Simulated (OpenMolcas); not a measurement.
# Tc²⁺ among point charges: CASSCF and CASPT2 levels and susceptibility, part 2 of 2

Aim: the splitting of the states of Tc²⁺ in the field of 6 point charges, its lowest levels with spin-orbit coupling and its magnetic susceptibility.

OpenMolcas 26.06; ANO-RCC-VDZP, DKH2, active space 5 electrons in 5 orbitals (4d), orbitals: per spin and parity. Surroundings: 6 point charges of -1.7 e arranged as an octahedron (Oh), 2.07 Å from the ion.

### 7 CASPT2: IPEA 0.25, imaginary shift 0.1 (closed shells correlated: 4s 4p)

File a.inp:

```
>>> COPY JOB001 $Project.JobIph
&CASPT2
Multistate=1 1
Frozen=8 6
IPEA=0.25
Imaginary=0.1
MaxIter=60
WThr=0.0 0.3 0.05
PrWF=0.5
NoMix
>>> COPY JOB002 $Project.JobIph
&CASPT2
Multistate=24 1 2 3 4 5 6 7 8 9 10 11 12 13 14 15 16 17 18 19 20 21 22
23 24
NoMult
Frozen=8 6
IPEA=0.25
Imaginary=0.1
MaxIter=60
WThr=0.0 0.3 0.05
PrWF=0.5
NoMix
>>> COPY JOB003 $Project.JobIph
&CASPT2
Multistate=75 1 2 3 4 5 6 7 8 9 10 11 12 13 14 15 16 17 18 19 20 21 22
23 24 25 26 27 28 29 30 31 32 33 34 35 36 37 38 39 40 41 42 43 44 45 46
47 48 49 50 51 52 53 54 55 56 57 58 59 60 61 62 63 64 65 66 67 68 69 70
71 72 73 74 75
NoMult
Frozen=8 6
IPEA=0.25
Imaginary=0.1
MaxIter=60
WThr=0.0 0.3 0.05
PrWF=0.5
NoMix
```

Run with:

```
$ OMP_NUM_THREADS=1 MOLCAS_MEM=1689 MOLCAS_PROJECT=a pymolcas a.inp > a.log
```

The log of the run:

```text
Orbital specifications:
      -----------------------

      Symmetry species                           1   2
                                                ag  au
      Frozen orbitals                            8   6
      Inactive orbitals                          1   3
      Active orbitals                            5   0
      Secondary orbitals                         7  13
      Deleted orbitals                           0   0
      Number of basis functions                 21  22
Type of calculation                        SS-CASPT2
      Fock operator                              state-specific
      IPEA shift                                 0.25
      Real shift                                 0.00
      Imaginary shift                            0.10
      The input orbitals will be transformed to quasi-canonical
Reference energy:       -4286.9958767646
      E2 (Non-variational):      -0.2476599970
      Shift correction:          -0.0001909577
      E2 (Variational):          -0.2478509548
      Total energy:           -4287.2437277194
      Residual norm:              0.0000005655
      Reference weight:           0.94073
      Contributions to the CASPT2 correlation energy
      Active & Virtual Only:         -0.0556334166
      One Inactive Excited:          -0.1208329631
      Two Inactive Excited:          -0.0711936173
::    CASPT2 Root  1     Total energy:  -4287.24372772
Orbital specifications:
      -----------------------

      Symmetry species                           1   2
                                                ag  au
      Frozen orbitals                            8   6
      Inactive orbitals                          1   3
      Active orbitals                            5   0
      Secondary orbitals                         7  13
      Deleted orbitals                           0   0
      Number of basis functions                 21  22
Type of calculation                        SS-CASPT2
      Fock operator                              state-specific
      IPEA shift                                 0.25
      Real shift                                 0.00
      Imaginary shift                            0.10
      The input orbitals will be transformed to quasi-canonical
Reference energy:       -4286.9296299445
      E2 (Non-variational):      -0.2604507417
      Shift correction:          -0.0002619977
      E2 (Variational):          -0.2607127393
      Total energy:           -4287.1903426839
      Residual norm:              0.0000002610
      Reference weight:           0.93533
      Contributions to the CASPT2 correlation energy
      Active & Virtual Only:         -0.0647005276
      One Inactive Excited:          -0.1200763143
      Two Inactive Excited:          -0.0756738998
Reference energy:       -4286.9296299445
      E2 (Non-variational):      -0.2605313513
      Shift correction:          -0.0002655224
      E2 (Variational):          -0.2607968736
      Total energy:           -4287.1904268181
      Residual norm:              0.0000002756
      Reference weight:           0.93524
      Contributions to the CASPT2 correlation energy
      Active & Virtual Only:         -0.0647459277
      One Inactive Excited:          -0.1200964080
      Two Inactive Excited:          -0.0756890156
::    CASPT2 Root  1     Total energy:  -4287.19034268
::    CASPT2 Root  2     Total energy:  -4287.19042682
::    CASPT2 Root  3     Total energy:  -4287.19040387
::    CASPT2 Root  4     Total energy:  -4287.17170274
::    CASPT2 Root  5     Total energy:  -4287.17196250
::    CASPT2 Root  6     Total energy:  -4287.17195971
::    CASPT2 Root  7     Total energy:  -4287.14776437
::    CASPT2 Root  8     Total energy:  -4287.14809153
::    CASPT2 Root  9     Total energy:  -4287.14519918
::    CASPT2 Root 10     Total energy:  -4287.14322157
::    CASPT2 Root 11     Total energy:  -4287.14297096
::    CASPT2 Root 12     Total energy:  -4287.14316056
::    CASPT2 Root 13     Total energy:  -4287.12736340
::    CASPT2 Root 14     Total energy:  -4287.12742068
::    CASPT2 Root 15     Total energy:  -4287.10727077
::    CASPT2 Root 16     Total energy:  -4287.10728415
::    CASPT2 Root 17     Total energy:  -4287.10727420
::    CASPT2 Root 18     Total energy:  -4287.07740762
::    CASPT2 Root 19     Total energy:  -4287.06606724
::    CASPT2 Root 20     Total energy:  -4287.06608925
::    CASPT2 Root 21     Total energy:  -4287.06595203
::    CASPT2 Root 22     Total energy:  -4287.04047602
::    CASPT2 Root 23     Total energy:  -4287.04047477
::    CASPT2 Root 24     Total energy:  -4287.04047507
Orbital specifications:
      -----------------------

      Symmetry species                           1   2
                                                ag  au
      Frozen orbitals                            8   6
      Inactive orbitals                          1   3
      Active orbitals                            5   0
      Secondary orbitals                         7  13
      Deleted orbitals                           0   0
      Number of basis functions                 21  22
Type of calculation                        SS-CASPT2
      Fock operator                              state-specific
      IPEA shift                                 0.25
      Real shift                                 0.00
      Imaginary shift                            0.10
      The input orbitals will be transformed to quasi-canonical
Reference energy:       -4286.9143007569
      E2 (Non-variational):      -0.2676884019
      Shift correction:          -0.0002676959
      E2 (Variational):          -0.2679560978
      Total energy:           -4287.1822568547
      Residual norm:              0.0000000977
      Reference weight:           0.93308
      Contributions to the CASPT2 correlation energy
      Active & Virtual Only:         -0.0695358215
      One Inactive Excited:          -0.1211355111
      Two Inactive Excited:          -0.0770170693
Reference energy:       -4286.9143007568
      E2 (Non-variational):      -0.2676856678
      Shift correction:          -0.0002670743
      E2 (Variational):          -0.2679527421
      Total energy:           -4287.1822534990
      Residual norm:              0.0000000932
      Reference weight:           0.93310
      Contributions to the CASPT2 correlation energy
      Active & Virtual Only:         -0.0695289272
      One Inactive Excited:          -0.1211395858
      Two Inactive Excited:          -0.0770171548
::    CASPT2 Root  1     Total energy:  -4287.18225685
::    CASPT2 Root  2     Total energy:  -4287.18225350
::    CASPT2 Root  3     Total energy:  -4287.18225046
::    CASPT2 Root  4     Total energy:  -4287.14848904
::    CASPT2 Root  5     Total energy:  -4287.14080684
::    CASPT2 Root  6     Total energy:  -4287.14080637
::    CASPT2 Root  7     Total energy:  -4287.14075950
::    CASPT2 Root  8     Total energy:  -4287.13881487
::    CASPT2 Root  9     Total energy:  -4287.13854118
::    CASPT2 Root 10     Total energy:  -4287.13858535
::    CASPT2 Root 11     Total energy:  -4287.13424681
::    CASPT2 Root 12     Total energy:  -4287.13426932
::    CASPT2 Root 13     Total energy:  -4287.11793429
::    CASPT2 Root 14     Total energy:  -4287.11777893
::    CASPT2 Root 15     Total energy:  -4287.11788741
::    CASPT2 Root 16     Total energy:  -4287.10306587
::    CASPT2 Root 17     Total energy:  -4287.10688472
::    CASPT2 Root 18     Total energy:  -4287.10680849
::    CASPT2 Root 19     Total energy:  -4287.10099920
::    CASPT2 Root 20     Total energy:  -4287.10095342
::    CASPT2 Root 21     Total energy:  -4287.10099943
::    CASPT2 Root 22     Total energy:  -4287.09910964
::    CASPT2 Root 23     Total energy:  -4287.09909741
::    CASPT2 Root 24     Total energy:  -4287.09911159
::    CASPT2 Root 25     Total energy:  -4287.09189935
::    CASPT2 Root 26     Total energy:  -4287.07934686
::    CASPT2 Root 27     Total energy:  -4287.07929255
::    CASPT2 Root 28     Total energy:  -4287.07792824
::    CASPT2 Root 29     Total energy:  -4287.07765274
::    CASPT2 Root 30     Total energy:  -4287.07771682
```

This run took 5.6 s in all on 1 thread, shared host.

SS-CASPT2: lowest energy less the reference's lowest, -0.2479 hartree; reference weights 0.922 to 0.941.

States without spin-orbit coupling:

| state | degeneracy | E (cm-1) | free-ion L (%) |
| --- | --- | --- | --- |
| 6A1 | 1 | 0 | S (100) |
| 4T1 | 3 | 11706 | G (60) |
| 2T2 | 3 | 13492 | I (34) |
| 4T2 | 3 | 15770 | G (64) |
| 2A2 | 1 | 20902 | I (57) |
| 4E | 2 | 21026 | G (98) |
| 4A1 | 1 | 21625 | G (100) |
| 4T2 | 3 | 22081 | D (67) |
| 2T1 | 3 | 22592 | I (62) |
| 2T2 | 3 | 23063 | I (54) |
| 2E | 2 | 24026 | I (42) |
| 4E | 2 | 25533 | D (98) |
| 2T1 | 3 | 27623 | F (43) |
| 4T1 | 3 | 29948 | P (46) |
| 2E | 2 | 30042 | I (47) |
| 2A1 | 1 | 30872 | I (95) |
| 2T2 | 3 | 31329 | I (58) |
| 2T2 | 3 | 31741 | D (47) |
| 2A1 | 1 | 33322 | G (88) |
| 2E | 2 | 36083 | G (78) |
| 2T1 | 3 | 36424 | H (72) |
| 2T2 | 3 | 36439 | F (63) |
| 4A2 | 1 | 36503 | F (100) |
| 2T1 | 3 | 38391 | G (42) |

With spin-orbit coupling:

```csv
E (cm-1),Degeneracy,Label,2S+1,g
0,2,Γ7,6,3.33 3.33 3.33
1,4,Γ8,6,
10730,2,Γ7,4,2.45 2.45 2.45
11470,4,Γ8,4,
11790,4,Γ8,4,
11960,2,Γ6,4,2.90 2.90 2.90
13560,2,Γ7,2,2.00 2.00 2.00
14040,4,Γ8,2,
15690,2,Γ7,4,1.67 1.67 1.67
15940,2,Γ6,4,3.26 3.26 3.26
15950,4,Γ8,4,
16020,4,Γ8,4,
20700,2,Γ7,4,0.25 0.25 0.25
20720,4,Γ8,4,
20860,2,Γ7,2,0.35 0.35 0.35
20960,2,Γ6,4,1.22 1.22 1.22
21390,4,Γ8,4,
21700,4,Γ8,4,
21800,2,Γ6,4,2.81 2.81 2.81
22410,4,Γ8,4,
22900,4,Γ8,2,
23140,2,Γ7,4,3.55 3.55 3.55
23260,2,Γ6,2,0.15 0.15 0.15
23410,4,Γ8,2,
```

Powder χT (cm³ K/mol): 4.27 at 2 K, 4.35 at 5 K, 4.36 at 10 K, 4.36 at 20 K, 4.36 at 50 K, 4.36 at 100 K, 4.36 at 150 K, 4.36 at 200 K, 4.36 at 250 K, 4.36 at 300 K.

A ligand-field fit to the states below 45000 cm-1 gives 10Dq = 11901 cm-1, B = 663 cm-1 and C = 2872 cm-1 (C/B = 4.33), with a deviation of 827 cm-1.

### 8 The methods side by side

A. CASSCF
B. SS-CASPT2, IPEA 0.25, imaginary shift 0.1 (closed shells correlated: 4s 4p)

| method | ground state | first gap with spin-orbit (cm-1) | χT at 300 K |
| --- | --- | --- | --- |
| A | 6A1 | 0.4 | 4.37 |
| B | 6A1 | 1.0 | 4.36 |

### 9 What came out

What follows sums up all 2 parts.

```
                 quantity                                                                        value
                   method  SS-CASPT2, IPEA 0.25, imaginary shift 0.1 (closed shells correlated: 4s 4p)
   spin-free ground state                                              6A1, 1-fold in its orbital part
             lowest level                                              2-fold Γ7, g = 3.33, 3.33, 3.33
               next level                                                                     1.0 cm⁻¹
              χT at 300 K                                                               4.36 cm³ K/mol
effective moment at 300 K                                                                      5.91 μB
```

Cost by method:

| method | time of its own steps | time with the reference |
| --- | --- | --- |
| A. CASSCF | 20 s | 20 s |
| B. SS-CASPT2, IPEA 0.25, imaginary shift 0.1, +4s 4p | 5.6 s | 26 s |

Times are of one thread on a shared host.

In words: The spin-free ground state (6A1) comes to 100 % from free-ion S terms and keeps the highest spin of the shell. χT at 300 K is 4.36, against 4.39 cm³ K/mol for the spin alone, as a half-filled shell (L = 0) has no orbital moment. An active space of the d shell alone favours high spin; real ions in strong fields can be low spin. A ligand-field fit to the states below 45000 cm-1 gives 10Dq = 11901 cm-1, B = 663 cm-1 and C = 2872 cm-1 (C/B = 4.33), with a deviation of 827 cm-1. CASPT2 does not keep the components of a term degenerate, and the means are used. The field of point charges can differ much from that of real complexes. With metal d orbitals alone active, the gaps between spin states are rough; where two lie within a few thousand cm-1, their order is open. Point charges carry no covalency, so the field is a model and not that of real ligands.
